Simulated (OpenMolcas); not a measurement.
# Pm²⁺ among point charges: CASSCF levels and susceptibility, part 2 of 2

How does a field of 6 point charges split the states of Pm²⁺, and what χT follows?

OpenMolcas 26.06; ANO-RCC-VDZP, DKH2, active space 5 electrons in 7 orbitals (4f), orbitals: highest spin of each parity. Surroundings: 6 point charges of -1 e arranged as an octahedron (Oh), 2.5 Å from the ion. Earlier steps stand in the parts before.

## (6) State interaction with spin-orbit coupling

Contents of a.inp:

```
&RASSI
NrOfJobIphs=3 21 108 41
1 2 3 4 5 6 7 8 9 10 11 12 13 14 15 16 17 18 19 20 21
1 2 3 4 5 6 7 8 9 10 11 12 13 14 15 16 17 18 19 20 21 22 23 24 25 26 27
28 29 30 31 32 33 34 35 36 37 38 39 40 41 42 43 44 45 46 47 48 49 50 51
52 53 54 55 56 57 58 59 60 61 62 63 64 65 66 67 68 69 70 71 72 73 74 75
76 77 78 79 80 81 82 83 84 85 86 87 88 89 90 91 92 93 94 95 96 97 98 99
100 101 102 103 104 105 106 107 108
1 2 3 4 5 6 7 8 9 10 11 12 13 14 15 16 17 18 19 20 21 22 23 24 25 26 27
28 29 30 31 32 33 34 35 36 37 38 39 40 41
IphNames
JOB001
JOB002
JOB003
EJob
SpinOrbit
DIPRint=1.0
SOCoupling=1000.0
Subsets=2
Property=9
'ANGMOM' 1 'ANGMOM' 2 'ANGMOM' 3 'MLTPL  1' 1 'MLTPL  1' 2 'MLTPL  1' 3
'AMFI' 1 'AMFI' 2 'AMFI' 3
SOProperty=3
'ANGMOM' 1 'ANGMOM' 2 'ANGMOM' 3
```

The program printed:

```text
SPIN-FREE ENERGIES:
  (Shifted by EMIN (a.u.) =     -10014.1730288725)

 SF State       Relative EMIN(au)   Rel lowest level(eV)    D:o, cm**(-1)      L_eff

     1             0.0000000000        0.0000000000              0.0000         5.0
     2             0.0000000000        0.0000000000              0.0000         5.0
     3             0.0000000000        0.0000000000              0.0000         5.0
     4             0.0002652939        0.0072190145             58.2253         5.0
     5             0.0002652939        0.0072190145             58.2253         5.0
     6             0.0009961525        0.0271066901            218.6302         5.0
     7             0.0009961525        0.0271066901            218.6302         5.0
     8             0.0009961525        0.0271066901            218.6302         5.0
     9             0.0015233377        0.0414521292            334.3340         5.0
    10             0.0015233377        0.0414521292            334.3340         5.0
    11             0.0015233377        0.0414521292            334.3340         5.0
    12             0.0279337583        0.7601162870           6130.7513         3.0
    13             0.0280631019        0.7636359046           6159.1389         3.0
    14             0.0280631019        0.7636359046           6159.1389         3.0
    15             0.0280631019        0.7636359046           6159.1389         3.0
    16             0.0282974209        0.7700120509           6210.5660         3.0
    17             0.0282974209        0.7700120509           6210.5660         3.0
    18             0.0282974209        0.7700120509           6210.5660         3.0
    22             0.0902746403        2.4564981056          19812.9934         6.1
    23             0.0903742521        2.4592086793          19834.8557         6.0
    24             0.0903742521        2.4592086793          19834.8557         6.0
    25             0.0903742521        2.4592086793          19834.8557         6.0
    26             0.0905178863        2.4631171663          19866.3797         5.8
    27             0.0905178863        2.4631171663          19866.3797         5.8
    28             0.0905178863        2.4631171663          19866.3797         5.8
    29             0.0910159932        2.4766713461          19975.7016         5.0
    30             0.0915903226        2.4922996441          20101.7523         5.6
    31             0.0915903226        2.4922996441          20101.7523         5.6
    32             0.0915903226        2.4922996441          20101.7523         5.6
    33             0.0917538099        2.4967483594          20137.6336         8.8
    34             0.0918071006        2.4981984741          20149.3296         6.0
    35             0.0918071006        2.4981984741          20149.3296         6.0
    36             0.0918625038        2.4997060726          20161.4892         8.8
    37             0.0918625038        2.4997060726          20161.4892         8.8
    38             0.0918625038        2.4997060726          20161.4892         8.8
    39             0.0919870185        2.5030942903          20188.8170         8.8
    40             0.0919870185        2.5030942903          20188.8170         8.8
    41             0.0919870185        2.5030942903          20188.8170         8.8
    42             0.0923484475        2.5129292743          20268.1415         4.8
    43             0.0923758365        2.5136745659          20274.1527         4.2
Eigenvalues of complex Hamiltonian:
   -----------------------------------
  (Shifted by EMIN (a.u.) =     -10014.1730288725)

 SO State       Relative EMIN(au)   Rel lowest level(eV)    D:o, cm**(-1)     J-value

     1            -0.0155233292        0.0000000000              0.0000         2.0
     2            -0.0155233292        0.0000000000              0.0000         2.0
     3            -0.0150469712        0.0129623633            104.5485         2.2
     4            -0.0150469712        0.0129623633            104.5485         2.2
     5            -0.0150469712        0.0129623628            104.5485         1.7
     6            -0.0150469712        0.0129623628            104.5485         1.7
     7            -0.0115682587        0.1076229517            868.0376         2.8
     8            -0.0115682587        0.1076229517            868.0376         2.8
     9            -0.0113510593        0.1135332490            915.7074         2.6
    10            -0.0113510593        0.1135332490            915.7074         2.6
    11            -0.0113510593        0.1135332492            915.7074         2.9
    12            -0.0113510593        0.1135332492            915.7074         2.9
    13            -0.0112350110        0.1166910835            941.1771         2.8
    14            -0.0112350110        0.1166910835            941.1771         2.8
    15            -0.0070143476        0.2315411847           1867.5056         3.6
    16            -0.0070143476        0.2315411847           1867.5056         3.6
    17            -0.0068742205        0.2353542370           1898.2599         3.9
    18            -0.0068742205        0.2353542370           1898.2599         3.9
    19            -0.0068742206        0.2353542367           1898.2599         3.3
    20            -0.0068742206        0.2353542367           1898.2599         3.3
    21            -0.0066978909        0.2401524123           1936.9598         3.7
    22            -0.0066978909        0.2401524120           1936.9598         3.4
    23            -0.0066978909        0.2401524120           1936.9598         3.4
    24            -0.0066978909        0.2401524123           1936.9598         3.8
    25            -0.0017324905        0.3752678394           3026.7392         4.9
    26            -0.0017324905        0.3752678392           3026.7392         3.9
    27            -0.0017324905        0.3752678394           3026.7392         4.8
    28            -0.0017324905        0.3752678392           3026.7392         3.9
    29            -0.0017105399        0.3758651444           3031.5568         4.4
    30            -0.0017105399        0.3758651444           3031.5568         4.4
    31            -0.0016707018        0.3769491955           3040.3003         4.7
    32            -0.0016707018        0.3769491955           3040.3003         4.7
    33            -0.0016707018        0.3769491952           3040.3003         4.1
    34            -0.0016707018        0.3769491952           3040.3003         4.1
    35            -0.0016512371        0.3774788560           3044.5723         4.4
    36            -0.0016512371        0.3774788560           3044.5723         4.4
    37             0.0036965820        0.5230004285           4218.2829         5.2
    38             0.0036965820        0.5230004285           4218.2829         5.2
    39             0.0037394103        0.5241658463           4227.6827         5.3
    40             0.0037394103        0.5241658463           4227.6827         5.3
    41             0.0037394103        0.5241658462           4227.6827         5.2
Weights of the five most important spin-orbit-free states for each spin-orbit state.

 SO State  Total energy (au)           Spin-free states, spin, and weights
 -------------------------------------------------------------------------------------------------------
    1        -0.015523       2 2.5  0.1657    1 2.5  0.1657    3 2.5  0.1657    4 2.5  0.1470    5 2.5  0.1470
    2        -0.015523       2 2.5  0.1657    1 2.5  0.1657    3 2.5  0.1657    4 2.5  0.1470    5 2.5  0.1470
    3        -0.015047       5 2.5  0.1600    3 2.5  0.1221   10 2.5  0.1157   11 2.5  0.1135    8 2.5  0.1120
    4        -0.015047       5 2.5  0.1599    3 2.5  0.1220   10 2.5  0.1155   11 2.5  0.1136    8 2.5  0.1119
    5        -0.015047       4 2.5  0.1599    9 2.5  0.1390    6 2.5  0.1240    2 2.5  0.1029    1 2.5  0.1022
    6        -0.015047       4 2.5  0.1600    9 2.5  0.1390    6 2.5  0.1240    2 2.5  0.1029    1 2.5  0.1022
    7        -0.011568       6 2.5  0.1434    8 2.5  0.1434    7 2.5  0.1434    1 2.5  0.1286    2 2.5  0.1286
    8        -0.011568       6 2.5  0.1434    8 2.5  0.1434    7 2.5  0.1434    1 2.5  0.1286    2 2.5  0.1286
    9        -0.011351       9 2.5  0.1563    5 2.5  0.1384    3 2.5  0.1316   10 2.5  0.1231   11 2.5  0.1195
   10        -0.011351       9 2.5  0.1563    5 2.5  0.1384    3 2.5  0.1316   10 2.5  0.1231   11 2.5  0.1195
   11        -0.011351      11 2.5  0.1464   10 2.5  0.1428    4 2.5  0.1384    5 2.5  0.1128    2 2.5  0.1097
   12        -0.011351      11 2.5  0.1464   10 2.5  0.1428    4 2.5  0.1384    5 2.5  0.1128    2 2.5  0.1097
```

These steps took 69 s in all on 1 thread of Arm Neoverse V2, shared host.

Spin-free states, with their symmetry labels:

```tsv
state	degeneracy	E (cm-1)	free-ion L (%)
6T1	3	0	H (100)
6E	2	58	H (100)
6T2	3	219	H (100)
6T1	3	334	H (100)
6A2	1	6131	F (100)
6T2	3	6159	F (100)
6T1	3	6211	F (100)
4A1	1	19813	I (98)
4T1	3	19835	I (94)
4T2	3	19866	I (89)
4A2	1	19976	I (57)
4T2	3	20102	I (82)
4A2	1	20138	M (95)
4E	2	20149	I (99)
4T2	3	20161	M (95)
4T1	3	20189	M (95)
4A2	1	20268	F (54)
4T1	3	20274	F (85)
4T2	3	20279	F (69)
4A1	1	20287	M (98)
4T1	3	20311	M (92)
4E	2	20317	M (99)
4T1	3	20547	M (99)
4T2	3	20549	M (99)
```

With spin-orbit coupling:

```csv
E (cm-1),Degeneracy,Label,2S+1,J,abs mJ (%),g
0.0,2,Γ7,6,2.51,3/2 (83),0.08 0.08 0.08
104.5,4,Γ8,6,2.52,1/2 (50),
868.0,2,Γ6,6,3.51,1/2 (58),2.13 2.13 2.13
915.7,4,Γ8,6,3.50,3/2 (37),
941.2,2,Γ7,6,3.49,5/2 (74),2.07 2.07 2.07
1868,2,Γ6,6,4.50,1/2 (58),4.11 4.11 4.11
1898,4,Γ8,6,4.51,3/2 (40),
1937,4,Γ8,6,4.49,7/2 (44),
3027,4,Γ8,6,5.50,1/2 (42),
3032,2,Γ7,6,5.51,3/2 (46),4.45 4.45 4.45
3040,4,Γ8,6,5.50,9/2 (37),
3045,2,Γ6,6,5.50,7/2 (73),4.28 4.28 4.28
4218,2,Γ6,6,6.50,9/2 (69),6.28 6.28 6.28
4228,4,Γ8,6,6.50,7/2 (36),
4243,2,Γ7,6,6.49,5/2 (57),0.97 0.97 0.97
4286,2,Γ7,6,6.50,3/2 (56),1.86 1.86 1.86
4297,4,Γ8,6,6.50,1/2 (43),
5431,4,Γ8,6,7.49,11/2 (40),
5487,4,Γ8,6,7.49,7/2 (38),
5566,2,Γ7,6,7.49,13/2 (40),7.54 7.54 7.54
5659,4,Γ8,6,7.50,3/2 (32),
5675,2,Γ6,6,7.50,1/2 (52),6.65 6.65 6.65
7188,2,Γ6,6,0.52,1/2 (100),0.66 0.66 0.66
7428,4,Γ8,6,1.51,1/2 (50),
```

The table of states holds 24 of 69 computed; the rest, higher up, is left out. Principal g values are given for doublets only; a zero marks a field direction without first-order Zeeman splitting.

Powder χT (cm³ K/mol): 0.00 at 2 K, 0.01 at 5 K, 0.02 at 10 K, 0.03 at 20 K, 0.09 at 50 K, 0.16 at 100 K, 0.22 at 150 K, 0.27 at 200 K, 0.33 at 250 K, 0.39 at 300 K.

Stevens parameters of the J = 5/2 multiplet, 105 cm⁻¹ wide (cm⁻¹): B40 = 2.886e-01, B44 = 1.465e+00.

Orbitals of the lowest block (energies include the constant potential of the surroundings):

```tsv
shell	space	energy (hartree)	mean occupation	⟨r²⟩ (bohr²)
1s	inactive	-1665.9882	2.000	0.000698
2s	inactive	-274.5074	2.000	0.0115
2p	inactive	-245.2965	6.000	0.00920
3s	inactive	-60.9956	2.000	0.0769
3p	inactive	-51.5687	6.000	0.0769
3d	inactive	-38.4293	10.000	0.0653
4s	inactive	-12.2514	2.000	0.397
4p	inactive	-9.0494	6.000	0.448
4d	inactive	-4.3640	10.000	0.554
4f	RAS2		5.000	1.19
5s	inactive	-1.0967	2.000	2.43
5p	inactive	-0.2358	6.000	3.28
```

## (7) Results

The summary covers parts 1 to 2.

| quantity | value |
| --- | --- |
| method | CASSCF |
| spin-free ground state | 6T1, 3-fold in its orbital part |
| first state of the same spin within the active space | 6E at 58.2 cm⁻¹ |
| lowest level | 2-fold Γ7, g = 0.08, 0.08, 0.08 |
| next level | 104.5 cm⁻¹ |
| χT at 300 K | 0.39 cm³ K/mol |
| effective moment at 300 K | 1.76 μB |

What this shows: The spin-free ground state (6T1) comes to 100 % from free-ion H terms and keeps the highest spin of the shell. The quartets, doublets rest on orbitals optimised for another spin in at least one step, which raises them against the optimised states. Not all states of the active space went into the spin-orbit step. High states of lower spin are left out of the spin-orbit mixing, and CASSCF puts spin-flip levels too high. This is an electrostatic model: the charges have no orbitals.
